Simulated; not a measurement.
# Cs2HfTe3: what a guessed cell relaxes into, part 2 of 3

Aim: relax a trial structure of Cs2HfTe3 and see where it ends.

DFT PBE, scalar-relativistic, plane waves, PAW. The steps go on from the part before.

**3. Rough relaxation on the coarse mesh**

Input file input.yaml:

```yaml
crystal:
  lattice:
    - [7.56797078, 0.0, 0.0]
    - [-3.78398539, 6.55405495, 0.0]
    - [0.0, 0.0, 4.44177796]
  atoms:
    - { symbol: Cs, position: [0.66666667, 0.33333333, 0.5] }
    - { symbol: Cs, position: [0.33333333, 0.66666667, 0.5] }
    - { symbol: Hf, position: [0.0, 0.0, 0.5] }
    - { symbol: Te, position: [0.0, 0.5, 0.0] }
    - { symbol: Te, position: [0.5, 0.5, 0.0] }
    - { symbol: Te, position: [0.5, 0.0, 0.0] }
basis:
  ecutwfc: 420
kpoints:
  mp_grid: { grid: [3, 3, 4] }
hamiltonian:
  xc: pbe
scf:
  occupations: { method: gaussian, width: 0.1 }
  lower_state_search: "off"
output:
  forces: true
  stress: true
  eigenvalues: true
relax:
  adjacent_minimum: "off"
  f_tol: 0.04
  max_steps: 70
  cell: { stress_tol: 0.4 }
```

Launch:

```bash
dft run input.yaml --threads 1 --pin off --max-ram 2560MiB --backend cpu --events-out ev --progress --plain --runs-dir out
```

The program printed:

```text
Warning: RAYON_NUM_THREADS=1 ignored (pool sized by the plan → 1); use --threads N
Engine: dft, aarch64-unknown-linux-gnu
Pseudopotentials: kind: paw
Pseudopotential: Cs, paw, valence charge 9, recommended cutoff 420 eV (normal), Cs.paw
Pseudopotential: Hf, paw, valence charge 26, recommended cutoff 420 eV (normal), Hf.paw
Pseudopotential: Te, paw, valence charge 16, recommended cutoff 420 eV (normal), Te.paw
Functional definition: PBE
  parameter kappa = 0.804
  parameter beta = 0.06672455060314922
  exchange = pbe_x(kappa = kappa, mu = beta*pi^2/3)
  correlation = pbe_c(beta = beta)
Crystal: 6 atoms, lattice volume = 220.316 Å³
Basis set: ecut = 420 eV, 4371 PW (Γ), exchange–correlation on 108×108×60 points (8 copies of the dense FFT grid, shifted against one another)
Bands: 56, of which v1, the nominal top of the filled ones, is band 46 counted from 1 (45 counted from 0)
Symmetry: 24 space group operations
Space group: P6/mmm (ITA 191), of the structure as read, at distance tolerance 6.0e-5 Å
k-points: 9 of 36
Non-local potential: Cs, projectors of the file, l = 0: 3, l = 1: 2, l = 2: 2, l = 3: 2
Non-local potential: Hf, projectors of the file, l = 0: 3, l = 1: 2, l = 2: 2, l = 3: 3
Non-local potential: Te, projectors of the file, l = 0: 2, l = 1: 2, l = 2: 2, l = 3: 2
PAW form: soft (Blöchl's): semilocal exchange-correlation on the pseudo side does not see the compensation charge
PAW one-centre angular grid: Cs, 194 points (default); XC on 64 Gauss nodes
PAW one-centre angular grid: Hf, 590 points (default); XC on 64 Gauss nodes
PAW one-centre angular grid: Te, 590 points (default); XC on 64 Gauss nodes
Initial density: superposition of atomic densities (neutral atoms: chi_scale 0, normalization atom), corrected by the library's trained network
Initial wavefunctions: pseudopotential atomic-orbital guess
Functional: x = pbe(κ = 0.804, μ = 0.2195149727645171), c = pbe(β = 0.06672455060314922)
SCF iter   1: F=—  HF=-47994.710001 eV  |F-HF|=—  |Δ(HF+E_count)|=         —  Δρ=9.66e-3  dr2=7.79e-1  ethr=1.77e-3  ⟨swp⟩=9.6  Hψ=2084  notcnv=0
preconditioner: auto → Kerker (q_TF=auto, 2.359 Å⁻¹)  [metal: Δε(μ)=0.043 eV  Ē_g=9.468 eV  σ=0.100 eV  W_gap=0.23  n_scr=44 (ndim 8)  ℏωp=17.7 eV  f_vac=0.000  D(μ)=10.77/eV (n_scr^D=100)]
SCF iter   2: F=—  HF=-47994.677576 eV  |F-HF|=—  |Δ(HF+E_count)|=   3.24e-2  Δρ=4.88e-3  dr2=1.84e-1  ethr=8.47e-4  ⟨swp⟩=1.0  Hψ=585  notcnv=0
SCF iter   3: F=—  HF=-47994.669854 eV  |F-HF|=—  |Δ(HF+E_count)|=   7.72e-3  Δρ=1.03e-3  dr2=5.23e-3  ethr=2.00e-4  ⟨swp⟩=1.1  Hψ=484  notcnv=0
SCF iter   4: F=—  HF=-47994.669224 eV  |F-HF|=—  |Δ(HF+E_count)|=   6.30e-4  Δρ=7.87e-4  dr2=2.98e-3  ethr=5.68e-6  ⟨swp⟩=2.0  Hψ=893  notcnv=0
SCF iter   5: F=—  HF=-47994.669112 eV  |F-HF|=—  |Δ(HF+E_count)|=   1.12e-4  Δρ=4.56e-4  dr2=1.06e-3  ethr=3.24e-6  ⟨swp⟩=2.0  Hψ=607  notcnv=0
SCF iter   6: F=—  HF=-47994.669100 eV  |F-HF|=—  |Δ(HF+E_count)|=   1.18e-5  Δρ=1.48e-4  dr2=9.28e-5  ethr=1.16e-6  ⟨swp⟩=1.4  Hψ=487  notcnv=0
SCF iter   7: F=—  HF=-47994.669014 eV  |F-HF|=—  |Δ(HF+E_count)|=   8.56e-5  Δρ=4.42e-5  dr2=1.57e-5  ethr=1.01e-7  ⟨swp⟩=2.0  Hψ=702  notcnv=0
SCF iter   8: F=—  HF=-47994.669014 eV  |F-HF|=—  |Δ(HF+E_count)|=   2.26e-7  Δρ=1.59e-5  dr2=1.49e-6  ethr=1.71e-8  ⟨swp⟩=2.2  Hψ=715  notcnv=0
SCF iter   9: F=—  HF=-47994.669014 eV  |F-HF|=—  |Δ(HF+E_count)|=   2.09e-7  Δρ=5.83e-6  dr2=3.70e-7  ethr=1.62e-9  ⟨swp⟩=2.6  Hψ=863  notcnv=0
SCF iter  10: F=-47994.669014 eV  HF=-47994.669014 eV  |F-HF|=3.70e-9  |Δ(HF+E_count)|=   5.55e-8  Δρ=1.71e-6  dr2=1.26e-8  ethr=1.09e-10  ⟨swp⟩=11.6  Hψ=2230  notcnv=0
SCF 1 converged in 10 iterations: F = -47994.669014 eV  dr2 = 1.26e-8
relax step   1: F+E_penalty+E_count = -47994.66901387 eV  Δ(F+E_penalty+E_count) = +0.000e0 eV  max|allowed force component| = 1.060e-18 eV/Å  Δτ_max = 0.0000 Å  P = +10.173 GPa  Ω = 220.316 Å³  (10 SCF iters, dr2 threshold 1.00e-7 eV, accepted)
Crystal: 6 atoms, lattice volume = 237.334 Å³
Basis set: ecut = 420 eV, 4593 PW (Γ), exchange–correlation on 108×108×60 points (8 copies of the dense FFT grid, shifted against one another)
Initial density: handed on by an earlier stage of this run
Initial wavefunctions: those handed on with the density
iter 1 solved again at ethr=4.27e-4 eV; its pass at ethr=3.10e-3 eV (dr2=3.93e-1 eV) is discarded
SCF iter   1: F=—  HF=-47996.005596 eV  |F-HF|=—  |Δ(HF+E_count)|=         —  Δρ=6.91e-3  dr2=3.96e-1  ethr=4.27e-4  ⟨swp⟩=1.1  Hψ=2361  notcnv=0
preconditioner: auto → Kerker (q_TF=auto, 2.330 Å⁻¹)  [metal: Δε(μ)=0.094 eV  Ē_g=9.311 eV  σ=0.100 eV  W_gap=0.46  n_scr=56 (ndim 8)  ℏωp=17.0 eV  f_vac=0.000  D(μ)=5.37/eV (n_scr^D=32)]
SCF iter   2: F=—  HF=-47995.983222 eV  |F-HF|=—  |Δ(HF+E_count)|=   2.24e-2  Δρ=3.22e-3  dr2=7.39e-2  ethr=4.27e-4  ⟨swp⟩=1.0  Hψ=504  notcnv=0
SCF iter   3: F=—  HF=-47995.978685 eV  |F-HF|=—  |Δ(HF+E_count)|=   4.54e-3  Δρ=8.41e-4  dr2=4.83e-3  ethr=8.03e-5  ⟨swp⟩=2.0  Hψ=602  notcnv=0
SCF iter   4: F=—  HF=-47995.977959 eV  |F-HF|=—  |Δ(HF+E_count)|=   7.26e-4  Δρ=3.96e-4  dr2=6.86e-4  ethr=5.25e-6  ⟨swp⟩=2.0  Hψ=839  notcnv=0
SCF iter   5: F=—  HF=-47995.977969 eV  |F-HF|=—  |Δ(HF+E_count)|=   1.01e-5  Δρ=2.06e-4  dr2=1.76e-4  ethr=7.45e-7  ⟨swp⟩=2.4  Hψ=736  notcnv=0
SCF iter   6: F=—  HF=-47995.977891 eV  |F-HF|=—  |Δ(HF+E_count)|=   7.76e-5  Δρ=7.85e-5  dr2=2.81e-5  ethr=1.91e-7  ⟨swp⟩=2.0  Hψ=785  notcnv=0
SCF iter   7: F=—  HF=-47995.977894 eV  |F-HF|=—  |Δ(HF+E_count)|=   2.82e-6  Δρ=1.84e-5  dr2=1.49e-6  ethr=3.06e-8  ⟨swp⟩=2.0  Hψ=767  notcnv=0
SCF iter   8: F=-47995.977894 eV  HF=-47995.977894 eV  |F-HF|=2.68e-8  |Δ(HF+E_count)|=   1.41e-7  Δρ=5.94e-6  dr2=1.43e-7  ethr=6.52e-10  ⟨swp⟩=7.4  Hψ=2277  notcnv=0
SCF 2 converged in 8 iterations: F = -47995.977894 eV  dr2 = 1.43e-7
relax step   2: F+E_penalty+E_count = -47995.97789441 eV  Δ(F+E_penalty+E_count) = -1.309e0 eV  max|allowed force component| = 5.060e-18 eV/Å  Δτ_max = 0.0000 Å  P = +6.690 GPa  Ω = 237.334 Å³  energy of the carried Pulay correction = -1.587e-3 eV  (8 SCF iters, dr2 threshold 6.00e-7 eV, accepted)
Crystal: 6 atoms, lattice volume = 250.725 Å³
Basis set: ecut = 420 eV, 4895 PW (Γ), exchange–correlation on 108×108×60 points (8 copies of the dense FFT grid, shifted against one another)
iter 1 solved again at ethr=8.74e-5 eV; its pass at ethr=3.10e-3 eV (dr2=8.04e-2 eV) is discarded
SCF iter   1: F=—  HF=-47996.893913 eV  |F-HF|=—  |Δ(HF+E_count)|=         —  Δρ=3.44e-3  dr2=8.26e-2  ethr=8.74e-5  ⟨swp⟩=2.0  Hψ=2565  notcnv=0
preconditioner: auto → Kerker (q_TF=auto, 2.308 Å⁻¹)  [metal: Δε(μ)=0.090 eV  Ē_g=9.215 eV  σ=0.100 eV  W_gap=0.44  n_scr=56 (ndim 8)  ℏωp=16.6 eV  f_vac=0.000  D(μ)=4.82/eV (n_scr^D=26)]
SCF iter   2: F=—  HF=-47996.888123 eV  |F-HF|=—  |Δ(HF+E_count)|=   5.79e-3  Δρ=1.72e-3  dr2=1.59e-2  ethr=8.74e-5  ⟨swp⟩=1.0  Hψ=504  notcnv=0
SCF iter   3: F=—  HF=-47996.886154 eV  |F-HF|=—  |Δ(HF+E_count)|=   1.97e-3  Δρ=4.06e-4  dr2=8.30e-4  ethr=1.72e-5  ⟨swp⟩=2.2  Hψ=727  notcnv=0
SCF iter   4: F=—  HF=-47996.886039 eV  |F-HF|=—  |Δ(HF+E_count)|=   1.15e-4  Δρ=2.62e-4  dr2=4.09e-4  ethr=9.03e-7  ⟨swp⟩=2.6  Hψ=923  notcnv=0
SCF iter   5: F=—  HF=-47996.885971 eV  |F-HF|=—  |Δ(HF+E_count)|=   6.78e-5  Δρ=1.26e-4  dr2=7.47e-5  ethr=4.45e-7  ⟨swp⟩=2.0  Hψ=825  notcnv=0
SCF iter   6: F=—  HF=-47996.885977 eV  |F-HF|=—  |Δ(HF+E_count)|=   5.45e-6  Δρ=6.03e-5  dr2=1.91e-5  ethr=8.12e-8  ⟨swp⟩=2.0  Hψ=562  notcnv=0
SCF iter   7: F=—  HF=-47996.885979 eV  |F-HF|=—  |Δ(HF+E_count)|=   2.34e-6  Δρ=1.33e-5  dr2=1.01e-6  ethr=2.08e-8  ⟨swp⟩=2.0  Hψ=658  notcnv=0
SCF iter   8: F=-47996.885979 eV  HF=-47996.885979 eV  |F-HF|=1.88e-8  |Δ(HF+E_count)|=   2.16e-7  Δρ=5.03e-6  dr2=1.39e-7  ethr=6.52e-10  ⟨swp⟩=7.8  Hψ=2334  notcnv=0
SCF 3 converged in 8 iterations: F = -47996.885979 eV  dr2 = 1.39e-7
relax step   3: F+E_penalty+E_count = -47996.88597927 eV  Δ(F+E_penalty+E_count) = -9.081e-1 eV  max|allowed force component| = 3.180e-18 eV/Å  Δτ_max = 0.0000 Å  P = +4.266 GPa  Ω = 250.725 Å³  energy of the carried Pulay correction = -2.760e-3 eV  (8 SCF iters, dr2 threshold 6.00e-7 eV, accepted)
[... from here on, the SCF cycles and remarks between the steps are left out ...]
relax step   4: F+E_penalty+E_count = -47997.53619158 eV  Δ(F+E_penalty+E_count) = -6.502e-1 eV  max|allowed force component| = 3.469e-18 eV/Å  Δτ_max = 0.0000 Å  P = +2.530 GPa  Ω = 261.555 Å³  energy of the carried Pulay correction = -3.666e-3 eV  (7 SCF iters, dr2 threshold 6.00e-7 eV, accepted)
relax step   5: F+E_penalty+E_count = -47998.00727239 eV  Δ(F+E_penalty+E_count) = -4.711e-1 eV  max|allowed force component| = 3.566e-18 eV/Å  Δτ_max = 0.0000 Å  P = +1.156 GPa  Ω = 269.134 Å³  energy of the carried Pulay correction = -4.283e-3 eV  (9 SCF iters, dr2 threshold 6.00e-7 eV, accepted)
relax step   6: F+E_penalty+E_count = -47998.34035136 eV  Δ(F+E_penalty+E_count) = -3.331e-1 eV  max|allowed force component| = 4.192e-18 eV/Å  Δτ_max = 0.0000 Å  P = +0.004 GPa  Ω = 271.842 Å³  energy of the carried Pulay correction = -4.511e-3 eV  (9 SCF iters, dr2 threshold 6.00e-7 eV, accepted)
relax step   7: F+E_penalty+E_count = -47998.56724821 eV  Δ(F+E_penalty+E_count) = -2.269e-1 eV  max|allowed force component| = 2.217e-18 eV/Å  Δτ_max = 0.0000 Å  P = -0.939 GPa  Ω = 266.347 Å³  energy of the carried Pulay correction = -4.103e-3 eV  (10 SCF iters, dr2 threshold 6.00e-7 eV, accepted)
relax step   8: F+E_penalty+E_count = -47998.65542812 eV  Δ(F+E_penalty+E_count) = -8.818e-2 eV  max|allowed force component| = 1.436e-17 eV/Å  Δτ_max = 0.0000 Å  P = -1.018 GPa  Ω = 250.843 Å³  energy of the carried Pulay correction = -2.857e-3 eV  (10 SCF iters, dr2 threshold 6.00e-7 eV, accepted)
relax step   9: F+E_penalty+E_count = -47998.67725372 eV  Δ(F+E_penalty+E_count) = -2.183e-2 eV  max|allowed force component| = 1.658e-17 eV/Å  Δτ_max = 0.0000 Å  P = +0.520 GPa  Ω = 241.098 Å³  energy of the carried Pulay correction = -2.012e-3 eV  (9 SCF iters, dr2 threshold 6.00e-7 eV, accepted)
relax step  10: F+E_penalty+E_count = -47998.68361848 eV  Δ(F+E_penalty+E_count) = -6.365e-3 eV  max|allowed force component| = 2.939e-17 eV/Å  Δτ_max = 0.0000 Å  P = +0.088 GPa  Ω = 243.662 Å³  energy of the carried Pulay correction = -2.238e-3 eV  (7 SCF iters, dr2 threshold 6.00e-7 eV, accepted)
relax step  11: F+E_penalty+E_count = -47998.93585893 eV  Δ(F+E_penalty+E_count) = -2.522e-1 eV  max|allowed force component| = 2.814e-17 eV/Å  Δτ_max = 0.0000 Å  P = +1.445 GPa  Ω = 243.662 Å³  stress off target by 3.84e0 GPa  SCF on the basis re-selected at this cell (its energy is not comparable with the rows above)  (9 SCF iters)
relax step  12: F+E_penalty+E_count = -47999.06234387 eV  Δ(F+E_penalty+E_count) = -1.265e-1 eV  max|allowed force component| = 1.879e-17 eV/Å  Δτ_max = 0.0000 Å  P = +0.866 GPa  Ω = 246.263 Å³  energy of the carried Pulay correction = -1.679e-4 eV  (9 SCF iters, dr2 threshold 6.00e-7 eV, accepted)
relax step  13: F+E_penalty+E_count = -47999.11032610 eV  Δ(F+E_penalty+E_count) = -4.798e-2 eV  max|allowed force component| = 2.737e-17 eV/Å  Δτ_max = 0.0000 Å  P = +0.085 GPa  Ω = 254.230 Å³  energy of the carried Pulay correction = -8.395e-4 eV  (9 SCF iters, dr2 threshold 6.00e-7 eV, accepted)
Basis set: ecut = 420 eV, 5037 PW (Γ), exchange–correlation on 96×96×90 points (8 copies of the dense FFT grid, shifted against one another)
iter 1 solved again at ethr=4.42e-7 eV; its pass at ethr=3.10e-3 eV (dr2=4.07e-4 eV) is discarded
SCF iter   1: F=—  HF=-47999.109575 eV  |F-HF|=—  |Δ(HF+E_count)|=         —  Δρ=1.92e-4  dr2=2.83e-6  ethr=4.42e-7  ⟨swp⟩=3.4  Hψ=3249  notcnv=0
preconditioner: auto → LDOS  [metal: Δε(μ)=0.032 eV  Ē_g=9.427 eV  σ=0.100 eV  W_gap=0.18  n_scr=58 (ndim 8)  ℏωp=16.5 eV  f_vac=0.033  D(μ)=10.37/eV (n_scr^D=70)  β→1.0]
SCF iter   2: F=—  HF=-47999.111092 eV  |F-HF|=—  |Δ(HF+E_count)|=   1.52e-3  Δρ=2.38e-5  dr2=5.04e-6  ethr=3.07e-9  ⟨swp⟩=2.3  Hψ=934  notcnv=0
SCF iter   3: F=—  HF=-47999.111091 eV  |F-HF|=—  |Δ(HF+E_count)|=   7.50e-7  Δρ=1.54e-5  dr2=2.73e-6  ethr=3.07e-9  ⟨swp⟩=2.0  Hψ=919  notcnv=0
SCF iter   4: F=—  HF=-47999.111091 eV  |F-HF|=—  |Δ(HF+E_count)|=   3.98e-7  Δρ=6.53e-6  dr2=2.94e-7  ethr=2.96e-9  ⟨swp⟩=1.0  Hψ=504  notcnv=0
SCF iter   5: F=—  HF=-47999.111091 eV  |F-HF|=—  |Δ(HF+E_count)|=   1.49e-7  Δρ=1.35e-6  dr2=1.17e-8  ethr=3.19e-10  ⟨swp⟩=2.0  Hψ=815  notcnv=0
SCF iter   6: F=-47999.111091 eV  HF=-47999.111091 eV  |F-HF|=3.71e-10  |Δ(HF+E_count)|=  4.66e-10  Δρ=5.41e-7  dr2=6.13e-10  ethr=4.17e-12  ⟨swp⟩=6.9  Hψ=1882  notcnv=0
SCF 14 converged in 6 iterations: F = -47999.111091 eV  dr2 = 6.13e-10
relax step  14: F+E_penalty+E_count = -47999.11109084 eV  Δ(F+E_penalty+E_count) = -7.647e-4 eV  max|allowed force component| = 2.833e-17 eV/Å  Δτ_max = 0.0000 Å  P = +0.083 GPa  Ω = 254.230 Å³  stress off target by 3.09e-1 GPa  SCF on the basis re-selected at this cell (its energy is not comparable with the rows above)  (6 SCF iters)
basis re-selected at this cell: Δ(F+E_penalty+E_count) = -7.647e-4 eV, ΔP = -0.002 GPa vs the last step (what re-selecting the basis moved, of the pressure what is left beyond the Pulay correction that the steps carried, after the strain that the cell walked since its last selection, with what the two solves' SCF thresholds leave and, on support functions, any second-order correction that the steps lacked; it is no measure of the basis error at this ecutwfc). The dense FFT grid was sized anew with the basis: this SCF ran on 48×48×45 points, the steps before it on 48×48×40, so part of this shift can come from that change (see relax.cell in the input reference). This SCF's stress stands 3.09e-1 GPa from its target on what of the cell is left free (relax.cell.stress_tol is 4.00e-1 GPa) and its largest allowed force component is 2.83e-17 eV/Å (relax.f_tol is 4.00e-2 eV/Å): within both
SCF converged after 6 iterations
Free energy (F): -47999.111091 eV
Harris-Foulkes:  -47999.111091 eV  (|F-HF|=3.71e-10)
Internal energy: -47999.059249 eV  (E = F + TS)
E sigma→0 (E₀):  -47999.085170 eV
Entropy (-TS):   -0.051842 eV (-8.640 meV/atom)
Fermi energy:    7.001156 eV
--- Per-component energies (eV) ---
  E_band       = -1253.275443
  E_kinetic    = 1244.909580
  E_local      = -12411.669544  (includes V_loc(G=0)·N_el)
  E_nonlocal   = -2114.877917
  E_hartree    = 6307.015170
  E_xc         = -1017.406739
  E_vxc        = -825.512949  (∫ρ·V_xc dr)
  E_paw        = -31047.826652  (= ΣΔE_a)
  E_vpaw       = 239.845626  (= ΣTr[D̂ρ^β])
  E_aug_tail   = -0.000533  (compensation charges beyond the density's cutoff)
  E_ewald      = -8959.202614
  E_smearing   = -0.051842  (= −TS)
  E_closure    = 0.000000  (closes the sum)
  Σ components = -47999.111091   (vs F -47999.111091, Δ=0.00e0)
--- Forces (eV/Å), atoms counted from 1 ---
  atom   1  Cs    -0.00000000     0.00000000    -0.00000000
  atom   2  Cs     0.00000000    -0.00000000     0.00000000
  atom   3  Hf     0.00000000     0.00000000     0.00000000
  atom   4  Te    -0.00000000     0.00000000     0.00000000
  atom   5  Te    -0.00000000     0.00000000     0.00000000
  atom   6  Te     0.00000000    -0.00000000     0.00000000
  max |Σ_I F_I| component: 3.47e-18 eV/Å
--- Stress (GPa, compression-positive) ---
       -0.030441      -0.000000       0.000000
       -0.000000      -0.030441      -0.000000
        0.000000      -0.000000       0.308675
  P = ⅓ Tr σ = 0.0826 GPa (0.826 kbar)
--- Band table (eV; the first three rows and the last of 9) ---
  k-point 0: bands = ["-57.5129", "-29.3952", "-29.3885", "-29.3885", "-29.3752", "-29.3752", "-29.3617", "-29.2837", "-29.2764", "-29.2764", "-29.2212", "-29.2212", "-29.2184", "-29.2047", "-29.1968", "-29.1968", "-26.2133", "-25.9558", "-25.9558", "-14.6564", "-14.4950", "-7.5136", "-7.5032", "-7.5032", "-7.4710", "-7.4710", "-7.4168", "-7.4167", "-4.2220", "-2.9024", "-2.9024", "-1.7785", "-1.5696", "-1.5696", "-1.3422", "-1.2978", "-1.2978", "2.6931", "4.3959", "4.3959", "4.7154", "5.5549", "5.6802", "5.6802", "6.9746", "7.0570", "7.0570", "7.3417", "7.3417", "8.3409", "8.6672", "8.6672", "9.8160", "9.8160", "10.7768", "11.4501"]
  k-point 1: bands = ["-57.5129", "-29.3952", "-29.3885", "-29.3885", "-29.3752", "-29.3752", "-29.3617", "-29.2837", "-29.2764", "-29.2764", "-29.2212", "-29.2212", "-29.2184", "-29.2047", "-29.1968", "-29.1968", "-26.2133", "-25.9558", "-25.9558", "-14.6549", "-14.4940", "-7.5136", "-7.5032", "-7.5032", "-7.4710", "-7.4710", "-7.4168", "-7.4167", "-4.3923", "-2.7806", "-2.7806", "-1.7678", "-1.7678", "-1.4410", "-1.3921", "-1.2889", "-1.2889", "3.0026", "4.2262", "4.3097", "4.3097", "5.6802", "6.0053", "6.0053", "7.0803", "7.2315", "7.2315", "7.3736", "7.3736", "8.3560", "8.6042", "8.6042", "9.4451", "9.4451", "9.4889", "11.7215"]
  k-point 2: bands = ["-57.5129", "-29.3952", "-29.3885", "-29.3885", "-29.3752", "-29.3752", "-29.3617", "-29.2837", "-29.2764", "-29.2764", "-29.2212", "-29.2212", "-29.2184", "-29.2047", "-29.1968", "-29.1968", "-26.2133", "-25.9558", "-25.9558", "-14.6534", "-14.4930", "-7.5136", "-7.5032", "-7.5032", "-7.4710", "-7.4710", "-7.4168", "-7.4167", "-4.5337", "-2.5900", "-2.5900", "-2.0310", "-2.0310", "-1.5318", "-1.2800", "-1.2800", "-0.9968", "3.3319", "3.7270", "4.2291", "4.2291", "5.8503", "6.3547", "6.3547", "7.2511", "7.4203", "7.4203", "7.4358", "7.4358", "8.3714", "8.6014", "8.6402", "8.6402", "9.0211", "9.0211", "10.7208"]
  k-point 8: bands = ["-57.5129", "-29.3874", "-29.3874", "-29.3849", "-29.3785", "-29.3728", "-29.3728", "-29.2800", "-29.2800", "-29.2763", "-29.2213", "-29.2199", "-29.2199", "-29.2009", "-29.2009", "-29.1971", "-26.2133", "-25.9558", "-25.9558", "-14.5739", "-14.5739", "-7.5136", "-7.5031", "-7.5031", "-7.4710", "-7.4710", "-7.4170", "-7.4167", "-3.8289", "-3.8289", "-2.6493", "-2.1770", "-1.6680", "-1.6680", "-1.1236", "-1.0561", "-1.0561", "4.7208", "4.7208", "4.7710", "5.1037", "5.1037", "5.1540", "6.3542", "6.6793", "6.6793", "7.0335", "7.0335", "7.3601", "7.4481", "7.4481", "7.4781", "9.5404", "9.5404", "10.0750", "11.5574"]
--- Relaxed structure (12 steps of the walk, 12 accepted, 2 SCFs on fresh bases) ---
  F+E_penalty+E_count = -47999.11109084 eV   max|allowed force component| = 2.833e-17 eV/Å   (the final SCF, on the basis selected at the relaxed cell)
  cell:  # Å, volume = 254.2302 Å³
    - [6.908175689086995, 1.4801340309127354e-32, -6.485641643605395e-34]
    - [-3.4540878445434977, 5.982655640555408, -1.626334374870607e-33]
    - [-3.8065395530366493e-34, -1.3219610230700924e-33, 6.151340581699551]
  atoms:
    - { symbol: Cs, position: [0.6666666666666666, 0.3333333333333333, 0.49999999999999994] }
    - { symbol: Cs, position: [0.3333333333333333, 0.6666666666666666, 0.49999999999999994] }
    - { symbol: Hf, position: [-1.616407277340426e-34, -5.101617854950603e-38, 0.49999999999999994] }
    - { symbol: Te, position: [-2.1889225501801668e-68, 0.5, 0.0] }
    - { symbol: Te, position: [0.5, 0.5, 2.1382117680737565e-50] }
    - { symbol: Te, position: [0.5, 5.565865079751148e-35, 1.0691058840368783e-50] }
```

It took 1.9 min on 1 thread of Arm Neoverse V2, shared host; peak memory 0.55 GiB.

Relaxation path:

| step | E - E(step 1) (eV/cell) | largest force component (eV/Å) | pressure (GPa) | volume (Å³) |
| --- | --- | --- | --- | --- |
| 1 | 0.0000 | 0.0000 | 10.17 | 220.32 |
| 2 | -1.3089 | 0.0000 | 6.69 | 237.33 |
| 3 | -2.2170 | 0.0000 | 4.27 | 250.73 |
| 4 | -2.8672 | 0.0000 | 2.53 | 261.55 |
| 5 | -3.3383 | 0.0000 | 1.16 | 269.13 |
| 6 | -3.6713 | 0.0000 | 0.00 | 271.84 |
| 7 | -3.8982 | 0.0000 | -0.94 | 266.35 |
| 8 | -3.9864 | 0.0000 | -1.02 | 250.84 |
| 9 | -4.0082 | 0.0000 | 0.52 | 241.10 |
| 10 | -4.0146 | 0.0000 | 0.09 | 243.66 |
| 11 | -4.2668 | 0.0000 | 1.45 | 243.66 |
| 12 | -4.3933 | 0.0000 | 0.87 | 246.26 |
| 13 | -4.4413 | 0.0000 | 0.08 | 254.23 |
| 14 | -4.4421 | 0.0000 | 0.08 | 254.23 |

Step 1 is the start. Steps 11, 14 each repeat the geometry before them on a plane-wave basis chosen anew, so the energy can jump there without any move.

|  | before | after | change |
| --- | --- | --- | --- |
| a (Å) | 7.568 | 6.908 | -8.7 % |
| b (Å) | 7.568 | 6.908 | -8.7 % |
| c (Å) | 4.442 | 6.151 | +38.5 % |
| volume (Å³/atom) | 36.72 | 42.37 | +15.4 % |
| shortest distance (Å) | 3.115 | 3.454 | +10.9 % |
| space group (0.01 Å) | P6/mmm | P6/mmm | same |

Forces and stress were held to the start's 24 operations: a distortion of lower symmetry was not tested.

(Continued in part 3 of 3.)
